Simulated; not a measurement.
# BeS: a point defect seen from the nuclei (Gd on a Be site)

Aim: the field gradients and hyperfine parameters at and around a point defect: Gd on a Be site in BeS, cell charge +1. The cell is a supercell built from a computed entry of the Materials Project. Planned: a single point, then a relaxation, then a check of total_charge with kind.

Method: DFT, PBE, plane-wave PAW, default files, scalar-relativistic, as far as a step names no other.

**1. The system as given**

Symmetry: F-43m, No. 216, cubic system. The conventional cell has a = 14.611 Å, b = 14.611 Å, c = 14.611 Å, α = 90.00°, β = 90.00°, γ = 90.00°. Gd (site symmetry -43m) has 4 S at 2.11 Å as nearest neighbours. Around Be (site symmetry m) lie 4 S at 2.11 Å. Around Be (site symmetry 3m) lie 4 S at 2.11 Å. Around Be (site symmetry 2mm) lie 4 S at 2.11 Å. S (site symmetry 3m) has 1 Gd at 2.11 Å and 3 Be at 2.11 Å as nearest neighbours. Around S (site symmetry 2mm) lie 4 Be at 2.11 Å. Around S (site symmetry m) lie 4 Be at 2.11 Å. Only part of the 10 independent sites is listed.

Structure file:

```
CELL_PARAMETERS angstrom
0.00000 7.30545 7.30545
7.30545 0.00000 7.30545
7.30545 7.30545 0.00000
ATOMIC_POSITIONS crystal
Gd 0.00000 0.00000 0.00000
Be 0.00000 0.00000 0.33333
Be 0.00000 0.00000 0.66667
Be 0.00000 0.33333 0.00000
Be 0.00000 0.33333 0.33333
Be 0.00000 0.33333 0.66667
Be 0.00000 0.66667 0.00000
Be 0.00000 0.66667 0.33333
Be 0.00000 0.66667 0.66667
Be 0.33333 0.00000 0.00000
Be 0.33333 0.00000 0.33333
Be 0.33333 0.00000 0.66667
Be 0.33333 0.33333 0.00000
Be 0.33333 0.33333 0.33333
Be 0.33333 0.33333 0.66667
Be 0.33333 0.66667 0.00000
Be 0.33333 0.66667 0.33333
Be 0.33333 0.66667 0.66667
Be 0.66667 0.00000 0.00000
Be 0.66667 0.00000 0.33333
Be 0.66667 0.00000 0.66667
Be 0.66667 0.33333 0.00000
Be 0.66667 0.33333 0.33333
Be 0.66667 0.33333 0.66667
Be 0.66667 0.66667 0.00000
Be 0.66667 0.66667 0.33333
Be 0.66667 0.66667 0.66667
S 0.08333 0.08333 0.08333
S 0.08333 0.08333 0.41667
S 0.08333 0.08333 0.75000
S 0.08333 0.41667 0.08333
S 0.08333 0.41667 0.41667
S 0.08333 0.41667 0.75000
S 0.08333 0.75000 0.08333
S 0.08333 0.75000 0.41667
S 0.08333 0.75000 0.75000
S 0.41667 0.08333 0.08333
S 0.41667 0.08333 0.41667
S 0.41667 0.08333 0.75000
S 0.41667 0.41667 0.08333
S 0.41667 0.41667 0.41667
S 0.41667 0.41667 0.75000
S 0.41667 0.75000 0.08333
S 0.41667 0.75000 0.41667
S 0.41667 0.75000 0.75000
S 0.75000 0.08333 0.08333
S 0.75000 0.08333 0.41667
S 0.75000 0.08333 0.75000
S 0.75000 0.41667 0.08333
S 0.75000 0.41667 0.41667
S 0.75000 0.41667 0.75000
S 0.75000 0.75000 0.08333
S 0.75000 0.75000 0.41667
S 0.75000 0.75000 0.75000
```

Atom 1 of the input is the impurity.

**2. Gradients at the starting positions**

input.yaml

```yaml
crystal:
  lattice:
    - [0.0, 7.3054549467, 7.3054549467]
    - [7.3054549467, 0.0, 7.3054549467]
    - [7.3054549467, 7.3054549467, 0.0]
  atoms:
    - { symbol: Gd, position: [0.0, 0.0, 0.0], spin: 7.0 }
    - { symbol: Be, position: [0.0, 0.0, 0.3333333333] }
    - { symbol: Be, position: [0.0, 0.0, 0.6666666667] }
    - { symbol: Be, position: [0.0, 0.3333333333, 0.0] }
    - { symbol: Be, position: [0.0, 0.3333333333, 0.3333333333] }
    - { symbol: Be, position: [0.0, 0.3333333333, 0.6666666667] }
    - { symbol: Be, position: [0.0, 0.6666666667, 0.0] }
    - { symbol: Be, position: [0.0, 0.6666666667, 0.3333333333] }
    - { symbol: Be, position: [0.0, 0.6666666667, 0.6666666667] }
    - { symbol: Be, position: [0.3333333333, 0.0, 0.0] }
    - { symbol: Be, position: [0.3333333333, 0.0, 0.3333333333] }
    - { symbol: Be, position: [0.3333333333, 0.0, 0.6666666667] }
    - { symbol: Be, position: [0.3333333333, 0.3333333333, 0.0] }
    - { symbol: Be, position: [0.3333333333, 0.3333333333, 0.3333333333] }
    - { symbol: Be, position: [0.3333333333, 0.3333333333, 0.6666666667] }
    - { symbol: Be, position: [0.3333333333, 0.6666666667, 0.0] }
    - { symbol: Be, position: [0.3333333333, 0.6666666667, 0.3333333333] }
    - { symbol: Be, position: [0.3333333333, 0.6666666667, 0.6666666667] }
    - { symbol: Be, position: [0.6666666667, 0.0, 0.0] }
    - { symbol: Be, position: [0.6666666667, 0.0, 0.3333333333] }
    - { symbol: Be, position: [0.6666666667, 0.0, 0.6666666667] }
    - { symbol: Be, position: [0.6666666667, 0.3333333333, 0.0] }
    - { symbol: Be, position: [0.6666666667, 0.3333333333, 0.3333333333] }
    - { symbol: Be, position: [0.6666666667, 0.3333333333, 0.6666666667] }
    - { symbol: Be, position: [0.6666666667, 0.6666666667, 0.0] }
    - { symbol: Be, position: [0.6666666667, 0.6666666667, 0.3333333333] }
    - { symbol: Be, position: [0.6666666667, 0.6666666667, 0.6666666667] }
    - { symbol: S, position: [0.0833333333, 0.0833333333, 0.0833333333] }
    - { symbol: S, position: [0.0833333333, 0.0833333333, 0.4166666667] }
    - { symbol: S, position: [0.0833333333, 0.0833333333, 0.75] }
    - { symbol: S, position: [0.0833333333, 0.4166666667, 0.0833333333] }
    - { symbol: S, position: [0.0833333333, 0.4166666667, 0.4166666667] }
    - { symbol: S, position: [0.0833333333, 0.4166666667, 0.75] }
    - { symbol: S, position: [0.0833333333, 0.75, 0.0833333333] }
    - { symbol: S, position: [0.0833333333, 0.75, 0.4166666667] }
    - { symbol: S, position: [0.0833333333, 0.75, 0.75] }
    - { symbol: S, position: [0.4166666667, 0.0833333333, 0.0833333333] }
    - { symbol: S, position: [0.4166666667, 0.0833333333, 0.4166666667] }
    - { symbol: S, position: [0.4166666667, 0.0833333333, 0.75] }
    - { symbol: S, position: [0.4166666667, 0.4166666667, 0.0833333333] }
    - { symbol: S, position: [0.4166666667, 0.4166666667, 0.4166666667] }
    - { symbol: S, position: [0.4166666667, 0.4166666667, 0.75] }
    - { symbol: S, position: [0.4166666667, 0.75, 0.0833333333] }
    - { symbol: S, position: [0.4166666667, 0.75, 0.4166666667] }
    - { symbol: S, position: [0.4166666667, 0.75, 0.75] }
    - { symbol: S, position: [0.75, 0.0833333333, 0.0833333333] }
    - { symbol: S, position: [0.75, 0.0833333333, 0.4166666667] }
    - { symbol: S, position: [0.75, 0.0833333333, 0.75] }
    - { symbol: S, position: [0.75, 0.4166666667, 0.0833333333] }
    - { symbol: S, position: [0.75, 0.4166666667, 0.4166666667] }
    - { symbol: S, position: [0.75, 0.4166666667, 0.75] }
    - { symbol: S, position: [0.75, 0.75, 0.0833333333] }
    - { symbol: S, position: [0.75, 0.75, 0.4166666667] }
    - { symbol: S, position: [0.75, 0.75, 0.75] }
magnetization:
  spin_polarized: true
total_charge: 1
kpoints:
  mp_grid: { grid: [2, 2, 2] }
scf:
  occupations: { method: fermi_dirac, width: 0.01 }
hamiltonian:
  xc: pbe
  pseudopotentials: { kind: paw }
output:
  forces: true
  stress: true
  populations: true
  efg:
    quadrupole_moments_barn: { Gd: 1.27, Be: 0.05288, S: -0.0694 }
    contact_densities: true
```

The run is started by

```sh
$ dft run input.yaml --threads 1 --pin off --max-ram 3072MiB --backend cpu --events-out ev --progress --plain --runs-dir out
```

What it wrote:

```text
Warning: RAYON_NUM_THREADS=1 ignored (pool sized by the plan → 1); use --threads N
Gd: projections on atomic orbitals take those of the free atom [Kr 4d10] 4f7 5s2 5p6 5d1 6s2, of charge +0.00 (hamiltonian.pseudopotentials.projection_atoms); the dataset's partial waves leave at most 2.5e-4 of an orbital's norm unspanned inside its sphere
Gd: output.efg is read without spin–orbit coupling, which moves field gradients at and beside such atoms by some per cent and up to a factor of two; PAW files take it under magnetization.noncollinear and magnetization.spin_orbit
Engine: dft, x86_64-unknown-linux-gnu
Pseudopotentials: kind: paw
Pseudopotential: Gd, paw, valence charge 18, recommended cutoff 420 eV (normal), Gd.paw
Pseudopotential: Be, paw, valence charge 2, recommended cutoff 420 eV (normal), Be.paw
Pseudopotential: S, paw, valence charge 6, recommended cutoff 420 eV (normal), S.paw
Functional definition: PBE
  parameter kappa = 0.804
  parameter beta = 0.06672455060314922
  exchange = pbe_x(kappa = kappa, mu = beta*pi^2/3)
  correlation = pbe_c(beta = beta)
Crystal: 54 atoms, lattice volume = 779.779 Å³
Basis set: ecut = 420 eV, 15353 PW (Γ), exchange–correlation on 144×144×144 points (8 copies of the dense FFT grid, shifted against one another)
Bands: 173, of which v1, the nominal top of the filled ones, is band 116 counted from 1 (115 counted from 0)
Symmetry: 24 space group operations
Space group: F-43m (ITA 216), of the structure as read, at distance tolerance 9.2e-5 Å
Magnetic group: BNS 216.74 (UNI 1576), of the structure as read, at distance tolerance 9.2e-5 Å
k-points: 3 of 8
Non-local potential: Gd, projectors of the file, l = 0: 3, l = 1: 2, l = 2: 2, l = 3: 3
Non-local potential: Be, projectors of the file, l = 0: 2, l = 1: 2, l = 2: 1
Non-local potential: S, projectors of the file, l = 0: 2, l = 1: 2, l = 2: 2
PAW form: soft (Blöchl's): semilocal exchange-correlation on the pseudo side does not see the compensation charge
PAW one-centre angular grid: Gd, 590 points (default); XC on 64 Gauss nodes
PAW one-centre angular grid: Be, 110 points (default); XC on 64 Gauss nodes
PAW one-centre angular grid: S, 110 points (default); XC on 64 Gauss nodes
Initial density: superposition of atomic densities (chi_scale 0.1, normalization cell, long waves kept (reshape's long-wave potential 0.22 eV rms))
Starting moments: Σ|m| = 7 μB on 1 of 54 sites
Initial wavefunctions: pseudopotential atomic-orbital guess
Functional: x = pbe(κ = 0.804, μ = 0.2195149727645171), c = pbe(β = 0.06672455060314922)
SCF iter   1: F=—  HF=-36175.465107 eV  |F-HF|=—  |Δ(HF+E_count)|=         —  Δρ=3.71e-2 (↑3.71e-2 ↓3.43e-2)  dr2=1.45e2  dr2_m=1.62e-1  M=7.960 μB ∫|m|=8.250 μB  β_m=0.30  ethr=3.10e-3  ⟨swp⟩=6.3  Hψ=4825  notcnv=0  defer=180
Mixer restart at iter 1: flushing history
preconditioner: auto → Resta (q_TF=auto, 2.228 Å⁻¹)  ε∞=4.5  [insulator: Δε(μ)=0.063 eV  Ē_g=10.581 eV  σ=0.010 eV  W_gap=0.58  n_scr=136 (ndim 8)  ℏωp=19.9 eV  f_vac=0.000  D(μ)=70.61/eV (n_scr^D=892)  ε∞_Penn≈4.5]
spin=Collinear: Resta preconditioning applied to the charge; magnetization (m = ρ↑ − ρ↓) channel mixes plain (no charge-response kernel on spin).
SCF iter   2: F=—  HF=-36160.907129 eV  |F-HF|=—  |Δ(HF+E_count)|=    1.46e1  Δρ=1.88e-2 (↑1.81e-2 ↓1.88e-2)  dr2=1.61e1  dr2_m=3.11e-2  M=7.000 μB ∫|m|=7.084 μB  β_m=0.35  ethr=3.10e-3  ⟨swp⟩=4.2  Hψ=2225  notcnv=0  defer=280
[... 8 lines left out ...]
SCF iter  11: F=—  HF=-36156.541293 eV  |F-HF|=—  |Δ(HF+E_count)|=   4.69e-4  Δρ=2.71e-6 (↑2.71e-6 ↓1.80e-6)  dr2=8.65e-8  dr2_m=1.95e-8  M=7.000 μB ∫|m|=7.090 μB  β_m=0.88  ethr=5.27e-10  ⟨swp⟩=2.0  Hψ=1731  notcnv=0  defer=295
SCF iter  12: F=—  HF=-36156.541293 eV  |F-HF|=—  |Δ(HF+E_count)|=   5.57e-8  Δρ=2.53e-6 (↑2.53e-6 ↓2.17e-6)  dr2=1.93e-7  dr2_m=1.29e-9  M=7.000 μB ∫|m|=7.090 μB  β_m=0.81  ethr=3.75e-11  ⟨swp⟩=2.2  Hψ=1726  notcnv=0  defer=295
[... 99 lines left out ...]
  atom  36  S  V_zz =    -0.627813   η = 0.4280   by run symmetry: allowed   C_q = +1.0535 MHz
            electrostatic potential = -1632.731009 V   contact ρ = 19762.628431 e/Å³   contact ρ_s (e/Å³): all electrons +0.010168, valence +0.010544
  atom  37  S  V_zz =    +0.916251   η = 0.4215   by run symmetry: allowed   C_q = -1.5375 MHz
            electrostatic potential = -1632.783431 V   contact ρ = 19762.641571 e/Å³   contact ρ_s (e/Å³): all electrons +0.001594, valence +0.001608
  atom  38  S  V_zz =    +0.916251   η = 0.4215   by run symmetry: allowed   C_q = -1.5375 MHz
            electrostatic potential = -1632.783431 V   contact ρ = 19762.641571 e/Å³   contact ρ_s (e/Å³): all electrons +0.001594, valence +0.001608
  atom  39  S  V_zz =    -0.627813   η = 0.4280   by run symmetry: allowed   C_q = +1.0535 MHz
            electrostatic potential = -1632.731009 V   contact ρ = 19762.628431 e/Å³   contact ρ_s (e/Å³): all electrons +0.010168, valence +0.010544
  atom  40  S  V_zz =    +0.916251   η = 0.4215   by run symmetry: allowed   C_q = -1.5375 MHz
            electrostatic potential = -1632.783431 V   contact ρ = 19762.641571 e/Å³   contact ρ_s (e/Å³): all electrons +0.001594, valence +0.001608
  atom  41  S  V_zz =    -0.143246   η = 0.0000   by run symmetry: allowed   C_q = +0.2404 MHz
            electrostatic potential = -1632.907569 V   contact ρ = 19762.541177 e/Å³   contact ρ_s (e/Å³): all electrons +0.000903, valence +0.000904
  atom  42  S  V_zz =    -0.143246   η = 0.0000   by run symmetry: allowed   C_q = +0.2404 MHz
            electrostatic potential = -1632.907569 V   contact ρ = 19762.541177 e/Å³   contact ρ_s (e/Å³): all electrons +0.000903, valence +0.000904
  atom  43  S  V_zz =    -0.627813   η = 0.4280   by run symmetry: allowed   C_q = +1.0535 MHz
            electrostatic potential = -1632.731009 V   contact ρ = 19762.628431 e/Å³   contact ρ_s (e/Å³): all electrons +0.010168, valence +0.010544
  atom  44  S  V_zz =    -0.143246   η = 0.0000   by run symmetry: allowed   C_q = +0.2404 MHz
            electrostatic potential = -1632.907569 V   contact ρ = 19762.541177 e/Å³   contact ρ_s (e/Å³): all electrons +0.000903, valence +0.000904
  atom  45  S  V_zz =    -0.627813   η = 0.4280   by run symmetry: allowed   C_q = +1.0535 MHz
            electrostatic potential = -1632.731009 V   contact ρ = 19762.628431 e/Å³   contact ρ_s (e/Å³): all electrons +0.010168, valence +0.010544
  atom  46  S  V_zz =    -8.175500   η = 0.0000   by run symmetry: allowed   C_q = +13.7192 MHz
            electrostatic potential = -1632.943843 V   contact ρ = 19764.425002 e/Å³   contact ρ_s (e/Å³): all electrons -0.383361, valence -0.379324
  atom  47  S  V_zz =    -0.627813   η = 0.4280   by run symmetry: allowed   C_q = +1.0535 MHz
            electrostatic potential = -1632.731009 V   contact ρ = 19762.628431 e/Å³   contact ρ_s (e/Å³): all electrons +0.010168, valence +0.010544
  atom  48  S  V_zz =    -0.627813   η = 0.4280   by run symmetry: allowed   C_q = +1.0535 MHz
            electrostatic potential = -1632.731009 V   contact ρ = 19762.628431 e/Å³   contact ρ_s (e/Å³): all electrons +0.010168, valence +0.010544
  atom  49  S  V_zz =    -0.627813   η = 0.4280   by run symmetry: allowed   C_q = +1.0535 MHz
            electrostatic potential = -1632.731009 V   contact ρ = 19762.628431 e/Å³   contact ρ_s (e/Å³): all electrons +0.010168, valence +0.010544
  atom  50  S  V_zz =    -0.143246   η = 0.0000   by run symmetry: allowed   C_q = +0.2404 MHz
            electrostatic potential = -1632.907569 V   contact ρ = 19762.541177 e/Å³   contact ρ_s (e/Å³): all electrons +0.000903, valence +0.000904
  atom  51  S  V_zz =    -0.627813   η = 0.4280   by run symmetry: allowed   C_q = +1.0535 MHz
            electrostatic potential = -1632.731009 V   contact ρ = 19762.628431 e/Å³   contact ρ_s (e/Å³): all electrons +0.010168, valence +0.010544
  atom  52  S  V_zz =    -0.627813   η = 0.4280   by run symmetry: allowed   C_q = +1.0535 MHz
            electrostatic potential = -1632.731009 V   contact ρ = 19762.628431 e/Å³   contact ρ_s (e/Å³): all electrons +0.010168, valence +0.010544
  atom  53  S  V_zz =    -0.627813   η = 0.4280   by run symmetry: allowed   C_q = +1.0535 MHz
            electrostatic potential = -1632.731009 V   contact ρ = 19762.628431 e/Å³   contact ρ_s (e/Å³): all electrons +0.010168, valence +0.010544
  atom  54  S  V_zz =    +0.000000   η = 0.0000   by run symmetry: forbidden   C_q = -0.0000 MHz
            electrostatic potential = -1632.842825 V   contact ρ = 19762.541320 e/Å³   contact ρ_s (e/Å³): all electrons -0.001189, valence -0.001196
--- Band table (eV; the first three rows and the last of 6) ---
[... 4 lines left out ...]
--- Löwdin populations: 54 sites ---
  site symbol       q [e]    m [muB]
[... 54 lines left out ...]
  spilling = 0.035181 (of n_electrons = 231.000000)
```

Run time: 95 s. Hardware: 1 thread of an x86-64 CPU, shared host; peak memory 2.1 GiB.

The run ends with gap on the mesh 2.55 eV, largest force 10.182 eV/Å, pressure 7.5 GPa, net moment 7.00 μB.

The printed gradients, by site:

```
site              atoms  distance from the defect (Å)  V_zz (10²¹ V/m²)     η     C_Q (MHz)  m (μB)    A_iso (MHz)
  Gd                  1                          0.00              0.00     –     0 (¹⁵⁵Gd)    6.55  -44.5 (¹⁵⁷Gd)
 S28     28, 30, 34, 46                          2.11             -8.18  0.00    13.7 (³³S)   -0.01     -2.8 (³³S)
 Be2      2, 3, 4, 6, …                          3.44              0.16  0.10   0.204 (⁹Be)    0.00     -0.1 (⁹Be)
 S33  33, 35, 36, 39, …                          4.04             -0.63  0.43    1.05 (³³S)    0.00      0.1 (³³S)
Be15  15, 17, 18, 23, …                          4.87             0.022  0.96   0.028 (⁹Be)    0.00      0.0 (⁹Be)
 S29  29, 31, 32, 37, …                          5.31              0.92  0.42   -1.54 (³³S)    0.00      0.0 (³³S)
 Be5      5, 11, 13, 14                          5.96            -0.014  0.00  -0.018 (⁹Be)    0.00      0.0 (⁹Be)
 Be9      9, 21, 25, 27                          5.96            -0.024  0.00  -0.030 (⁹Be)    0.00      0.0 (⁹Be)
 S41     41, 42, 44, 50                          6.33             -0.14  0.00   0.240 (³³S)    0.00      0.0 (³³S)
 S54                 54                          6.33              0.00     –       0 (³³S)    0.00      0.0 (³³S)
```

C_Q = eQV_zz/h, which is 24.18 MHz for Q = 1 b and V_zz = 10²¹ V/m²; η = (V_xx − V_yy)/V_zz. Nuclear quadrupole moments: year-2017 set (Pyykkö).

A_iso = (2μ₀/3) g_e μB g_N μN ρ_s(0)/(2S h), from the all-electron spin density at the nucleus.

Direction of the V_zz axis (Cartesian unit vector):

```
site  atom     x      y      z
 Be2     2  0.61   0.61  -0.51
 S28    28  0.58   0.58   0.58
 S29    29  0.71   0.71   0.00
 S33    33  0.65  -0.65  -0.40
 S41    41  0.58   0.58   0.58
```

(Part 1 of 3 ends here.)
